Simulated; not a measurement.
# TaCo (Pm-3m): settings compared

Aim: see how the results for TaCo move with the level of theory and the settings. Levels: r2SCAN, PBE. Tasks: single point, equation of state, phonons.

Program: an electronic-structure code. These are calculated values, not measurements. Logs are shortened: lines on timing, memory, paths and dates and some standing lists are left out, and cuts for length are marked.

## Step 1: The crystal as given

The structure is cubic, space group Pm-3m (No. 221). The conventional cell has a = 3.068 Å, b = 3.068 Å, c = 3.068 Å, α = 90.00°, β = 90.00°, γ = 90.00°. Ta (site symmetry m-3m) has 8 Co at 2.66 Å as nearest neighbours. Co (site symmetry m-3m) is surrounded by 8 Ta at 2.66 Å.

The cell comes from a database or a generator and needn't be the stable form of this composition.

## Step 2: Single point, r2SCAN, collinear spin, ferromagnetic start, 13.58 Å³/atom (volume scaled by 0.94)

The input, input.yaml:

```yaml
crystal:
  lattice:
    - [3.0057610364, 0.0, 0.0]
    - [0.0, 3.0057610364, 0.0]
    - [0.0, 0.0, 3.0057610364]
  atoms:
    - { symbol: Ta, position: [0.0, 0.0, 0.0] }
    - { symbol: Co, position: [0.5, 0.5, 0.5], spin: 2.0 }
hamiltonian:
  xc: r2scan
  pseudopotentials: { kind: paw }
magnetization:
  spin_polarized: true
kpoints:
  mp_grid: { grid: [9, 9, 9] }
scf:
  occupations: { method: fermi_dirac, width: 0.05 }
output:
  forces: true
  stress: true
  eigenvalues: true
  write_density: true
  write_potential: true
  elf: true
  volumetric_format: npy
```

Potentials or basis: built-in PAW.

Started as:

```bash
dft run input.yaml --threads 2 --pin off --max-ram 5632MiB --backend cpu --events-out ev --progress --plain --runs-dir out
```

Log:

```text
Warning: RAYON_NUM_THREADS=2 ignored (pool sized by the plan → 2); use --threads N
Engine: dft, x86_64-unknown-linux-gnu
Pseudopotentials: kind: paw
Pseudopotential: Ta, paw, valence charge 13, recommended cutoff 500 eV (meta_gga), Ta.paw
Pseudopotential: Co, paw, valence charge 17, recommended cutoff 500 eV (meta_gga), Co.paw
Functional definition: r2SCAN
  parameter k0 = 0.174
  parameter k1 = 0.065
  parameter a1 = 4.9479
  exchange = r2scan_x(k0 = k0, k1 = k1, a1 = a1)
  correlation = r2scan_c
Crystal: 2 atoms, lattice volume = 27.156 Å³
Basis set: ecut = 500 eV, 739 PW (Γ), exchange–correlation on 96×96×96 points (64 copies of the dense FFT grid, shifted against one another)
Bands: 20, of which v1, the nominal top of the filled ones, is band 15 counted from 1 (14 counted from 0)
Symmetry: 48 space group operations
Space group: Pm-3m (ITA 221), of the structure as read, at distance tolerance 3.0e-5 Å
Magnetic group: BNS 221.92 (UNI 1594), of the structure as read, at distance tolerance 3.0e-5 Å
k-points: 35 of 729
Non-local potential: Ta, projectors of the file, l = 0: 3, l = 1: 2, l = 2: 2, l = 3: 1
Non-local potential: Co, projectors of the file, l = 0: 3, l = 1: 2, l = 2: 3, l = 3: 1
PAW form: soft (Blöchl's): semilocal exchange-correlation on the pseudo side does not see the compensation charge
PAW frozen core: Ta, regenerated for the run's functional (the file was generated under x = pbe(κ = 0.804, μ = 0.2195149727645171), c = pbe(β = 0.06672455060314922))
PAW frozen core: Co, regenerated for the run's functional (the file was generated under x = pbe(κ = 0.804, μ = 0.2195149727645171), c = pbe(β = 0.06672455060314922))
PAW one-centre angular grid: Ta, 590 points (default); XC on 160 Gauss nodes
PAW one-centre angular grid: Co, 590 points (default); XC on 160 Gauss nodes
Initial density: superposition of atomic densities (chi_scale 0.1, normalization cell)
Starting moments: Σ|m| = 2 μB on 1 of 2 sites
Initial wavefunctions: pseudopotential atomic-orbital guess
Functional: x = r2scan, c = r2scan; τ floored in thin density (d = 2e-4 eV/Å³)
SCF iter   1: F=—  HF=-15075.324658 eV  |F-HF|=—  |Δ(HF+E_count)|=         —  Δρ=6.40e-2 (↑3.00e-2 ↓6.40e-2)  dr2=1.23e0  dr2_τ=1.35e-2  dr2_m=1.58e-1  M=1.878 μB ∫|m|=2.050 μB  β_m=1.00  ethr=3.10e-3  ⟨swp⟩=5.3  Hψ=5667  notcnv=0
Mixer restart at iter 1: flushing history
preconditioner: auto → none  [metal: Δε(μ)=0.029 eV  Ē_g=6.773 eV  σ=0.050 eV  W_gap=0.14  n_scr=6 (ndim 8)  ℏωp=26.7 eV  f_vac=0.000  D(μ)=1.05/eV (n_scr^D=6)  sad-step TF]
SCF iter   2: F=—  HF=-15075.178580 eV  |F-HF|=—  |Δ(HF+E_count)|=   1.46e-1  Δρ=2.43e-2 (↑1.71e-2 ↓2.43e-2)  dr2=3.99e-1  dr2_τ=6.47e-3  dr2_m=5.78e-3  M=1.861 μB ∫|m|=2.046 μB  β_m=1.00  ethr=3.10e-3  ⟨swp⟩=2.6  Hψ=3044  notcnv=0  defer=11  κ⁻¹=1.0e0(r=1)
SCF iter   3: F=—  HF=-15075.548944 eV  |F-HF|=—  |Δ(HF+E_count)|=   3.70e-1  Δρ=1.64e-2 (↑1.20e-2 ↓1.64e-2)  dr2=1.35e-1  dr2_τ=2.51e-3  dr2_m=3.17e-3  M=1.855 μB ∫|m|=2.041 μB  β_m=1.00  ethr=1.33e-3  ⟨swp⟩=3.1  Hψ=2368  notcnv=0  defer=11  κ⁻¹=6.6e-2(r=2)
SCF iter   4: F=—  HF=-15075.994109 eV  |F-HF|=—  |Δ(HF+E_count)|=         —  Δρ=1.55e-2 (↑5.86e-3 ↓1.55e-2)  dr2=5.36e-2  dr2_τ=6.38e-4  dr2_m=1.35e-2  M=1.849 μB ∫|m|=1.986 μB  β_m=1.00  ethr=4.51e-4  ⟨swp⟩=3.2  Hψ=2990  notcnv=0  defer=16
Mixer restart at iter 4: flushing history
SCF iter   5: F=—  HF=-15076.103520 eV  |F-HF|=—  |Δ(HF+E_count)|=   1.09e-1  Δρ=5.49e-3 (↑4.89e-3 ↓5.49e-3)  dr2=6.18e-3  dr2_τ=4.69e-4  dr2_m=1.90e-3  M=1.850 μB ∫|m|=1.974 μB  β_m=1.00  ethr=1.79e-4  ⟨swp⟩=2.5  Hψ=2325  notcnv=0  defer=17  κ⁻¹=1.0e0(r=1)
SCF iter   6: F=—  HF=-15076.146086 eV  |F-HF|=—  |Δ(HF+E_count)|=   4.26e-2  Δρ=6.35e-3 (↑3.34e-3 ↓6.35e-3)  dr2=1.66e-2  dr2_τ=8.46e-5  dr2_m=9.28e-4  M=1.850 μB ∫|m|=1.963 μB  β_m=1.00  ethr=2.06e-5  ⟨swp⟩=2.0  Hψ=2244  notcnv=0  defer=17  κ⁻¹=6.7e-2(r=2)
SCF iter   7: F=—  HF=-15076.191973 eV  |F-HF|=—  |Δ(HF+E_count)|=   4.59e-2  Δρ=2.43e-3 (↑1.62e-3 ↓2.43e-3)  dr2=3.48e-3  dr2_τ=1.62e-5  dr2_m=7.11e-5  M=1.851 μB ∫|m|=1.956 μB  β_m=1.00  ethr=2.06e-5  ⟨swp⟩=2.1  Hψ=2800  notcnv=0  defer=17  κ⁻¹=5.6e-3(r=3)
SCF iter   8: F=—  HF=-15076.204685 eV  |F-HF|=—  |Δ(HF+E_count)|=   1.27e-2  Δρ=7.77e-4 (↑4.25e-4 ↓7.77e-4)  dr2=3.84e-4  dr2_τ=2.64e-6  dr2_m=1.35e-5  M=1.851 μB ∫|m|=1.952 μB  β_m=1.00  ethr=1.16e-5  ⟨swp⟩=2.0  Hψ=2679  notcnv=0  defer=17  κ⁻¹=2.1e-4(r=4)
SCF iter   9: F=—  HF=-15076.205277 eV  |F-HF|=—  |Δ(HF+E_count)|=   5.92e-4  Δρ=2.92e-4 (↑2.42e-4 ↓2.92e-4)  dr2=1.55e-5  dr2_τ=1.07e-6  dr2_m=1.34e-5  M=1.851 μB ∫|m|=1.950 μB  β_m=1.00  ethr=1.28e-6  ⟨swp⟩=2.1  Hψ=2448  notcnv=0  defer=15  κ⁻¹=8.2e-5(r=5)
SCF iter  10: F=—  HF=-15076.205378 eV  |F-HF|=—  |Δ(HF+E_count)|=   1.01e-4  Δρ=8.42e-5 (↑7.99e-5 ↓8.42e-5)  dr2=8.28e-7  dr2_τ=2.90e-8  dr2_m=1.42e-6  M=1.851 μB ∫|m|=1.949 μB  β_m=1.00  ethr=5.17e-8  ⟨swp⟩=2.0  Hψ=2440  notcnv=0  defer=15  κ⁻¹=3.7e-5(r=6)
SCF iter  11: F=—  HF=-15076.205399 eV  |F-HF|=—  |Δ(HF+E_count)|=   2.14e-5  Δρ=5.24e-5 (↑5.24e-5 ↓4.74e-5)  dr2=2.25e-7  dr2_τ=6.41e-9  dr2_m=5.29e-7  M=1.851 μB ∫|m|=1.949 μB  β_m=1.00  ethr=2.76e-9  ⟨swp⟩=2.5  Hψ=2571  notcnv=0  defer=15  κ⁻¹=6.0e-7(r=7)
SCF iter  12: F=—  HF=-15076.205411 eV  |F-HF|=—  |Δ(HF+E_count)|=   1.17e-5  Δρ=2.10e-5 (↑2.10e-5 ↓1.87e-5)  dr2=5.81e-8  dr2_τ=1.66e-9  dr2_m=6.33e-8  M=1.851 μB ∫|m|=1.948 μB  β_m=1.00  ethr=7.51e-10  ⟨swp⟩=2.9  Hψ=2785  notcnv=0  defer=15  κ⁻¹=1.4e-7(r=8)
SCF iter  13: F=—  HF=-15076.205412 eV  |F-HF|=—  |Δ(HF+E_count)|=   1.80e-6  Δρ=8.78e-6 (↑7.07e-6 ↓8.78e-6)  dr2=1.30e-8  dr2_τ=2.98e-10  dr2_m=7.13e-9  M=1.851 μB ∫|m|=1.948 μB  β_m=1.00  ethr=1.94e-10  ⟨swp⟩=3.0  Hψ=2735  notcnv=0  defer=15  κ⁻¹=1.4e-7(r=8)
SCF iter  14: F=—  HF=-15076.205413 eV  |F-HF|=—  |Δ(HF+E_count)|=   1.50e-7  Δρ=4.44e-6 (↑1.88e-6 ↓4.44e-6)  dr2=3.49e-9  dr2_τ=5.26e-11  dr2_m=1.40e-9  M=1.851 μB ∫|m|=1.948 μB  β_m=1.00  ethr=4.32e-11  ⟨swp⟩=2.0  Hψ=2461  notcnv=0  defer=15  κ⁻¹=1.1e-7(r=8)
SCF iter  15: F=-15076.205413 eV  HF=-15076.205413 eV  |F-HF|=7.93e-9  |Δ(HF+E_count)|=   3.13e-8  Δρ=4.29e-6 (↑2.49e-6 ↓4.29e-6)  dr2=1.03e-8  dr2_τ=4.25e-11  dr2_m=2.23e-10  M=1.851 μB ∫|m|=1.948 μB  ethr=1.16e-11  ⟨swp⟩=6.6  Hψ=8047  notcnv=0
SCF 1 converged in 15 iterations: F = -15076.205413 eV  dr2 = 1.03e-8
this state was not tested for a lower state beside it, because the mixer in use, unlike msr1, does not test its closes by its own steps (another_mixer; see scf.mixing.algorithm and scf.lower_state_search)
SCF converged after 15 iterations
Magnetization: 1.8510 μB (15.9255 up, 14.0745 down)
Absolute magnetization: 1.9489 μB (∫|ρ↑−ρ↓|, with the PAW one-centre terms)
Spin contamination: 0.0765 ħ² per cell (⟨S²⟩ above its minimum at these occupations)
Per-site moments (μB) at R_I (Å): [(0.1947784015578302, 1.073764483781485), (1.634358003733561, 1.073764483781485)]
Free energy (F): -15076.205413 eV
Harris-Foulkes:  -15076.205413 eV  (|F-HF|=7.93e-9)
Internal energy: -15076.201515 eV  (E = F + TS)
E sigma→0 (E₀):  -15076.203464 eV
Entropy (-TS):   -0.003898 eV (-1.949 meV/atom)
Fermi energy:    20.553276 eV
--- Per-component energies (eV) ---
  E_band       = -346.364310
  E_kinetic    = 826.105090
  E_local      = -3611.513392  (includes V_loc(G=0)·N_el)
  E_nonlocal   = 470.541718
  E_hartree    = 1513.381113
  E_xc         = -364.093856
  E_vxc        = -454.858997  (∫ρ·V_xc dr)
  E_paw        = -9947.825405  (= ΣΔE_a)
  E_vpaw       = -629.457013  (= ΣTr[D̂ρ^β])
  E_aug_tail   = 0.000125  (compensation charges beyond the density's cutoff)
  E_vtau       = 26.062760  (kinetic-family band-sum trace: ∫τ·v_τ [+ j·A + Jᵃ·Aᵃ] dr)
  E_ewald      = -3961.745420
  E_core_change = -1.051486  (= ΣΔE_core)
  E_smearing   = -0.003898  (= −TS)
  E_closure    = 0.000000  (closes the sum)
  Σ components = -15076.205413   (vs F -15076.205413, Δ=0.00e0)
--- Forces (eV/Å), atoms counted from 1 ---
  atom   1  Ta    -0.00000000     0.00000000     0.00000000
  atom   2  Co     0.00000000    -0.00000000    -0.00000000
  max |Σ_I F_I| component: 6.96e-29 eV/Å
--- Stress (GPa, compression-positive) ---
       16.603276       0.000000       0.000000
        0.000000      16.603276       0.000000
        0.000000       0.000000      16.603276
  P = ⅓ Tr σ = 16.6033 GPa (166.033 kbar)
--- Band table (eV; the first three rows and the last of 70) ---
  k-point 0 ↑: bands = ["-79.8189", "-49.1800", "-41.6293", "-41.6293", "-41.6293", "-14.8610", "-14.8610", "-14.8610", "10.8037", "14.4876", "14.4876", "17.6354", "17.6354", "17.6354", "19.9333", "19.9333", "25.1637", "25.1637", "25.1637", "29.2422"]
  k-point 1 ↑: bands = ["-79.8187", "-49.1766", "-41.6313", "-41.6291", "-41.6291", "-14.9330", "-14.8561", "-14.8561", "11.1059", "14.6092", "14.6568", "17.6236", "17.6236", "17.6782", "19.7954", "20.0134", "24.3170", "24.3170", "25.1025", "28.3310"]
  k-point 2 ↑: bands = ["-79.8183", "-49.1681", "-41.6364", "-41.6285", "-41.6285", "-15.1118", "-14.8435", "-14.8435", "11.9456", "14.9544", "15.0718", "17.6031", "17.6031", "17.7897", "19.4042", "20.0950", "22.9242", "22.9242", "24.9440", "26.8199"]
  k-point 34 ↓: bands = ["-77.1708", "-48.9675", "-39.0702", "-39.0701", "-39.0701", "-15.0915", "-15.0911", "-15.0911", "16.5891", "16.8461", "16.8461", "17.8846", "17.9336", "17.9336", "21.6462", "21.6462", "26.3632", "26.3632", "27.2809", "28.4746"]
```

Wall time 21 s (2 threads of Intel Xeon at 2.50GHz (Skylake/Cascade Lake), shared host); peak memory 0.43 GiB.

What came out:

```
Free energy            : -15076.2054 eV
Pressure               : 16.6 GPa
Band gap on the k mesh : none (metal or under the smearing width)
Net moment             : 1.85 μB per cell
Absolute moment        : 1.95 μB per cell
Site moments           : Ta +0.19; Co +1.63 μB
```

Caveat: the magnetic or orbital state may not be the lowest; the PAW data sets come from PBE, with cores solved anew for the run's functional, which leaves a small shift of forces and pressure.

## Step 3: Single point, r2SCAN, collinear spin, ferromagnetic start, 13.87 Å³/atom (volume scaled by 0.96)

Edit input.yaml of step 2 so:

```diff
@@ -2,5 +2,5 @@
   lattice:
-    - [3.0057610364, 0.0, 0.0]
-    - [0.0, 3.0057610364, 0.0]
-    - [0.0, 0.0, 3.0057610364]
+    - [3.0269290651, 0.0, 0.0]
+    - [0.0, 3.0269290651, 0.0]
+    - [0.0, 0.0, 3.0269290651]
   atoms:
```

Potentials or basis: built-in PAW.

Started as:

```bash
dft run input.yaml --threads 2 --pin off --max-ram 5632MiB --backend cpu --events-out ev --progress --plain --runs-dir out
```

Run time: 22 s. Hardware: 2 threads of Intel Xeon at 2.50GHz (Skylake/Cascade Lake), shared host; peak memory 0.43 GiB.

Results (log left out):

```yaml
Free_energy: -15076.2545 eV
Pressure: 10.7 GPa
Band_gap_on_the_k_mesh: none (metal or under the smearing width)
Net_moment: 1.85 μB per cell
Absolute_moment: 1.96 μB per cell
Site_moments: Ta +0.19; Co +1.65 μB
```

Caveat: the magnetic or orbital state may not be the lowest; the PAW data sets come from PBE, with cores solved anew for the run's functional, which leaves a small shift of forces and pressure.

## Step 4: Single point, r2SCAN, collinear spin, ferromagnetic start, 14.16 Å³/atom (volume scaled by 0.98)

Edit input.yaml of step 3 so:

```diff
@@ -2,5 +2,5 @@
   lattice:
-    - [3.0269290651, 0.0, 0.0]
-    - [0.0, 3.0269290651, 0.0]
-    - [0.0, 0.0, 3.0269290651]
+    - [3.0478050976, 0.0, 0.0]
+    - [0.0, 3.0478050976, 0.0]
+    - [0.0, 0.0, 3.0478050976]
   atoms:
@@ -21,5 +21 @@
   eigenvalues: true
-  write_density: true
-  write_potential: true
-  elf: true
-  volumetric_format: npy
```

Started as:

```bash
dft run input.yaml --threads 2 --pin off --max-ram 5632MiB --backend cpu --events-out ev --progress --plain --runs-dir out
```

Run time: 21 s. Hardware: 2 threads of Intel Xeon at 2.50GHz (Skylake/Cascade Lake), shared host; peak memory 0.43 GiB.

The run converged. Its results:

| Item | Value |
| --- | --- |
| Free energy | -15076.2836 eV |
| Pressure | 5.4 GPa |
| Band gap on the k mesh | none (metal or under the smearing width) |
| Net moment | 1.85 μB per cell |
| Absolute moment | 1.97 μB per cell |
| Site moments | Ta +0.18; Co +1.67 μB |

Caveat: the magnetic or orbital state may not be the lowest; the PAW data sets come from PBE, with cores solved anew for the run's functional, which leaves a small shift of forces and pressure.

## Step 5: Single point, r2SCAN, collinear spin, ferromagnetic start, 14.44 Å³/atom

Edit input.yaml of step 4 so:

```diff
@@ -2,5 +2,5 @@
   lattice:
-    - [3.0478050976, 0.0, 0.0]
-    - [0.0, 3.0478050976, 0.0]
-    - [0.0, 0.0, 3.0478050976]
+    - [3.068399, 0.0, 0.0]
+    - [0.0, 3.068399, 0.0]
+    - [0.0, 0.0, 3.068399]
   atoms:
@@ -21 +21,5 @@
   eigenvalues: true
+  write_density: true
+  write_potential: true
+  elf: true
+  volumetric_format: npy
```

Started as:

```bash
dft run input.yaml --threads 2 --pin off --max-ram 5632MiB --backend cpu --events-out ev --progress --plain --runs-dir out
```

Run time: 22 s. Hardware: 2 threads of Intel Xeon at 2.50GHz (Skylake/Cascade Lake), shared host; peak memory 0.44 GiB.

The run converged. Its results:

```
Free energy            : -15076.2944 eV
Pressure               : 0.7 GPa
Band gap on the k mesh : none (metal or under the smearing width)
Net moment             : 1.86 μB per cell
Absolute moment        : 1.98 μB per cell
Site moments           : Ta +0.17; Co +1.69 μB
```

Caveat: the magnetic or orbital state may not be the lowest; the PAW data sets come from PBE, with cores solved anew for the run's functional, which leaves a small shift of forces and pressure.

## Step 6: Single point, r2SCAN, collinear spin, ferromagnetic start, 14.73 Å³/atom (volume scaled by 1.02)

Edit input.yaml of step 5 so:

```diff
@@ -2,5 +2,5 @@
   lattice:
-    - [3.068399, 0.0, 0.0]
-    - [0.0, 3.068399, 0.0]
-    - [0.0, 0.0, 3.068399]
+    - [3.0887201154, 0.0, 0.0]
+    - [0.0, 3.0887201154, 0.0]
+    - [0.0, 0.0, 3.0887201154]
   atoms:
```

Potentials or basis: built-in PAW.

Started as:

```bash
dft run input.yaml --threads 2 --pin off --max-ram 5632MiB --backend cpu --events-out ev --progress --plain --runs-dir out
```

It took 21 s on 2 threads of Intel Xeon at 2.50GHz (Skylake/Cascade Lake), shared host; peak memory 0.43 GiB.

It converged, with:

- Free energy: -15076.2890 eV
- Pressure: -3.6 GPa
- Band gap on the k mesh: none (metal or under the smearing width)
- Net moment: 1.86 μB per cell
- Absolute moment: 2.00 μB per cell
- Site moments: Ta +0.16; Co +1.71 μB

Caveat: the magnetic or orbital state may not be the lowest; the PAW data sets come from PBE, with cores solved anew for the run's functional, which leaves a small shift of forces and pressure.

## Step 7: Single point, r2SCAN, collinear spin, ferromagnetic start, 15.02 Å³/atom (volume scaled by 1.04)

Edit input.yaml of step 6 so:

```diff
@@ -2,5 +2,5 @@
   lattice:
-    - [3.0887201154, 0.0, 0.0]
-    - [0.0, 3.0887201154, 0.0]
-    - [0.0, 0.0, 3.0887201154]
+    - [3.1087773015, 0.0, 0.0]
+    - [0.0, 3.1087773015, 0.0]
+    - [0.0, 0.0, 3.1087773015]
   atoms:
@@ -21,5 +21 @@
   eigenvalues: true
-  write_density: true
-  write_potential: true
-  elf: true
-  volumetric_format: npy
```

Started as:

```bash
dft run input.yaml --threads 2 --pin off --max-ram 5632MiB --backend cpu --events-out ev --progress --plain --runs-dir out
```

It took 21 s on 2 threads of Intel Xeon at 2.50GHz (Skylake/Cascade Lake), shared host; peak memory 0.43 GiB.

The run converged. Its results:

* Free energy: -15076.2688 eV
* Pressure: -7.5 GPa
* Band gap on the k mesh: none (metal or under the smearing width)
* Net moment: 1.86 μB per cell
* Absolute moment: 2.01 μB per cell
* Site moments: Ta +0.16; Co +1.72 μB

Caveat: the magnetic or orbital state may not be the lowest; the PAW data sets come from PBE, with cores solved anew for the run's functional, which leaves a small shift of forces and pressure.

## Step 8: Single point, r2SCAN, collinear spin, ferromagnetic start, 15.31 Å³/atom (volume scaled by 1.06)

Edit input.yaml of step 7 so:

```diff
@@ -2,5 +2,5 @@
   lattice:
-    - [3.1087773015, 0.0, 0.0]
-    - [0.0, 3.1087773015, 0.0]
-    - [0.0, 0.0, 3.1087773015]
+    - [3.1285789647, 0.0, 0.0]
+    - [0.0, 3.1285789647, 0.0]
+    - [0.0, 0.0, 3.1285789647]
   atoms:
```

Started as:

```bash
dft run input.yaml --threads 2 --pin off --max-ram 5632MiB --backend cpu --events-out ev --progress --plain --runs-dir out
```

It took 21 s on 2 threads of Intel Xeon at 2.50GHz (Skylake/Cascade Lake), shared host; peak memory 0.43 GiB.

The run converged. Its results:

```yaml
Free_energy: -15076.2354 eV
Pressure: -11.0 GPa
Band_gap_on_the_k_mesh: none (metal or under the smearing width)
Net_moment: 1.86 μB per cell
Absolute_moment: 2.03 μB per cell
Site_moments: Ta +0.15; Co +1.74 μB
```

Caveat: the magnetic or orbital state may not be the lowest; the PAW data sets come from PBE, with cores solved anew for the run's functional, which leaves a small shift of forces and pressure.

## Step 9: Equation of state, r2SCAN, collinear spin, ferromagnetic start

Potentials or basis: built-in PAW.

No new run: the results of the series are fitted here.

Results:

```yaml
Equilibrium_volume: 14.49 Å³/atom
Bulk_modulus: 223 GPa
Pressure_derivative_of_the_bulk_modulus: 4.2
```

Energy against volume, from the lowest point:
| volume (Å³/atom) | energy (meV/atom) |
| --- | --- |
| 13.578 | 44.51 |
| 13.867 | 19.95 |
| 14.156 | 5.44 |
| 14.445 | 0.00 |
| 14.733 | 2.74 |
| 15.022 | 12.82 |
| 15.311 | 29.51 |

Caveat: the magnetic or orbital state may not be the lowest; the PAW data sets were made with another functional, which shifts forces and pressure a little. Spin-orbit coupling is left out, which matters for the levels of Ta.

(Part 1 of 2 ends here.)
